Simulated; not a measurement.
# EuNbTe4: from a guess to a relaxed structure

Where does this trial cell of EuNbTe4 go when cell and atoms are let free?

Program: an electronic-structure code. Level of theory: DFT PBE, scalar-relativistic, plane waves, PAW. These are calculated values, not measurements.

1 further run of the same task is left out (it didn't finish).

## Step 1: The starting structure

It takes space group F-43m (No. 216, cubic). The conventional cell has a = 8.887 Å, b = 8.887 Å, c = 8.887 Å, α = 90.00°, β = 90.00°, γ = 90.00°. Eu (site symmetry -43m) is surrounded by 12 Te at 3.68 Å and 4 Nb at 3.85 Å. Nb (site symmetry -43m) has 12 Te at 3.69 Å and 4 Eu at 3.85 Å as nearest neighbours. Te (site symmetry 3m) has 6 Te at 3.13 to 3.15 Å and 3 Eu at 3.68 Å and 3 Nb at 3.69 Å as nearest neighbours.

Coordinates:

```
Eu Nb Te
1.0
     0.00000    4.44330    4.44330
     4.44330    0.00000    4.44330
     4.44330    4.44330    0.00000
Eu Nb Te
1 1 4
Cartesian
  0.0000 0.0000 0.0000
  6.6650 6.6650 6.6650
  5.5580 5.5580 3.3286
  3.3286 5.5580 5.5580
  3.3286 3.3286 3.3286
  5.5580 3.3286 5.5580
```

A structure generator made this guess: species swapped into a database cell of ScInNi4 (F-43m, No. 216), with Nb on the Sc sites, Eu on the In sites and Te on the Ni sites. Lengths come from tabulated atomic sizes and are only a guess.

## Step 2: The guess as it stands, on a coarse mesh

File input.yaml:

```yaml
crystal:
  lattice:
    - [0.0, 4.44330196, 4.44330196]
    - [4.44330196, 0.0, 4.44330196]
    - [4.44330196, 4.44330196, 0.0]
  atoms:
    - { symbol: Eu, position: [0.0, 0.0, 0.0], spin: 7.0 }
    - { symbol: Nb, position: [0.75, 0.75, 0.75] }
    - { symbol: Te, position: [0.3745681, 0.3745681, 0.87629569] }
    - { symbol: Te, position: [0.87629569, 0.3745681, 0.3745681] }
    - { symbol: Te, position: [0.3745681, 0.3745681, 0.3745681] }
    - { symbol: Te, position: [0.3745681, 0.87629569, 0.3745681] }
basis:
  ecutwfc: 420
kpoints:
  mp_grid: { grid: [4, 4, 4] }
hamiltonian:
  xc: pbe
scf:
  occupations: { method: gaussian, width: 0.1 }
  lower_state_search: "off"
output:
  forces: true
  stress: true
  eigenvalues: true
  populations: true
magnetization:
  spin_polarized: true
```

Run with:

```
$ dft run input.yaml --threads 1 --pin off --max-ram 2560MiB --backend cpu --events-out ev --progress --plain --runs-dir out
```

Log (excerpt; [...] marks lines left out):

```text
Warning: RAYON_NUM_THREADS=1 ignored (pool sized by the plan → 1); use --threads N
Eu: projections on atomic orbitals take those of the free atom [Kr 4d10] 4f7 5s2 5p6 5d0 6s2, of charge +0.00 (hamiltonian.pseudopotentials.projection_atoms); the dataset's partial waves leave at most 1.0e-3 of an orbital's norm unspanned inside its sphere
[...]
Pseudopotentials: kind: paw
Pseudopotential: Eu, paw, valence charge 17, recommended cutoff 420 eV (normal), Eu.paw
Pseudopotential: Nb, paw, valence charge 13, recommended cutoff 420 eV (normal), Nb.paw
Pseudopotential: Te, paw, valence charge 16, recommended cutoff 420 eV (normal), Te.paw
Functional definition: PBE
[...]
Crystal: 6 atoms, lattice volume = 175.448 Å³
Basis set: ecut = 420 eV, 3479 PW (Γ), exchange–correlation on 90×90×90 points (8 copies of the dense FFT grid, shifted against one another)
Bands: 61, of which v1, the nominal top of the filled ones, is band 47 counted from 1 (46 counted from 0)
Symmetry: 24 space group operations
Space group: F-43m (ITA 216), of the structure as read, at distance tolerance 5.6e-5 Å
Magnetic group: BNS 216.74 (UNI 1576), of the structure as read, at distance tolerance 5.6e-5 Å
k-points: 8 of 64 (time reversal used)
[...]
Starting moments: Σ|m| = 7 μB on 1 of 6 sites
[...]
SCF converged after 21 iterations
Magnetization: 10.4552 μB (52.2276 up, 41.7724 down)
Absolute magnetization: 11.5616 μB (∫|ρ↑−ρ↓|, with the PAW one-centre terms)
Spin contamination: 0.5380 ħ² per cell (⟨S²⟩ above its minimum at these occupations)
Per-site moments (μB) at R_I (Å): [(7.047797865514045, 1.5192539770370042), (3.030230851150776, 1.520208691352077), (-0.11495223141578607, 1.2915511764062981), (-0.11495223141578652, 1.2915511764062981), (-0.11495223141578649, 1.2915511764062981), (-0.11495223141578657, 1.2915511764062981)]
Free energy (F): -41235.619918 eV
[...]
E sigma→0 (E₀):  -41235.604750 eV
Entropy (-TS):   -0.030336 eV (-5.056 meV/atom)
Fermi energy:    11.918761 eV
[...]
--- Forces (eV/Å), atoms counted from 1 ---
  atom   1  Eu     0.00000000    -0.00000000     0.00000000
  atom   2  Nb     0.00000000     0.00000000     0.00000000
  atom   3  Te    -0.15260400    -0.15260400     0.15260400
  atom   4  Te     0.15260400    -0.15260400    -0.15260400
  atom   5  Te     0.15260400     0.15260400     0.15260400
  atom   6  Te    -0.15260400     0.15260400    -0.15260400
[...]
--- Stress (GPa, compression-positive) ---
        2.378525       0.000000       0.000000
       -0.000000       2.378525      -0.000000
        0.000000      -0.000000       2.378525
  P = ⅓ Tr σ = 2.3785 GPa (23.785 kbar)
--- Band table (eV; the first three rows and the last of 16) ---
[...]
--- Löwdin populations: 6 sites ---
  site symbol       q [e]    m [muB]
     0     Eu     17.0640     7.4094
     1     Nb     12.8097     3.5787
     2     Te     15.9236    -0.1656
     3     Te     15.9236    -0.1656
     4     Te     15.9236    -0.1656
     5     Te     15.9236    -0.1656
  spilling = 0.004594 (of n_electrons = 94.000000)
```

Wall time 19 s (1 thread of Intel Xeon 6975P-C (Granite Rapids), shared host); peak memory 0.57 GiB.

Site by site:

```tsv
atom	moment in the atom's sphere (μB)	Löwdin electrons
Eu1	7.05	17.06
Nb2	3.03	12.81
Te3	-0.11	15.92
Te4	-0.11	15.92
Te5	-0.11	15.92
Te6	-0.11	15.92
```

The Löwdin counts miss 0.43 of the 94 electrons, which the atomic orbitals do not span, so they are no charges.

The probe gives pressure 2.4 GPa, largest force 0.26 eV/Å, gap on this mesh none (metal). The relaxation goes to the converged mesh at once.

(Continued in part 2 of 2.)
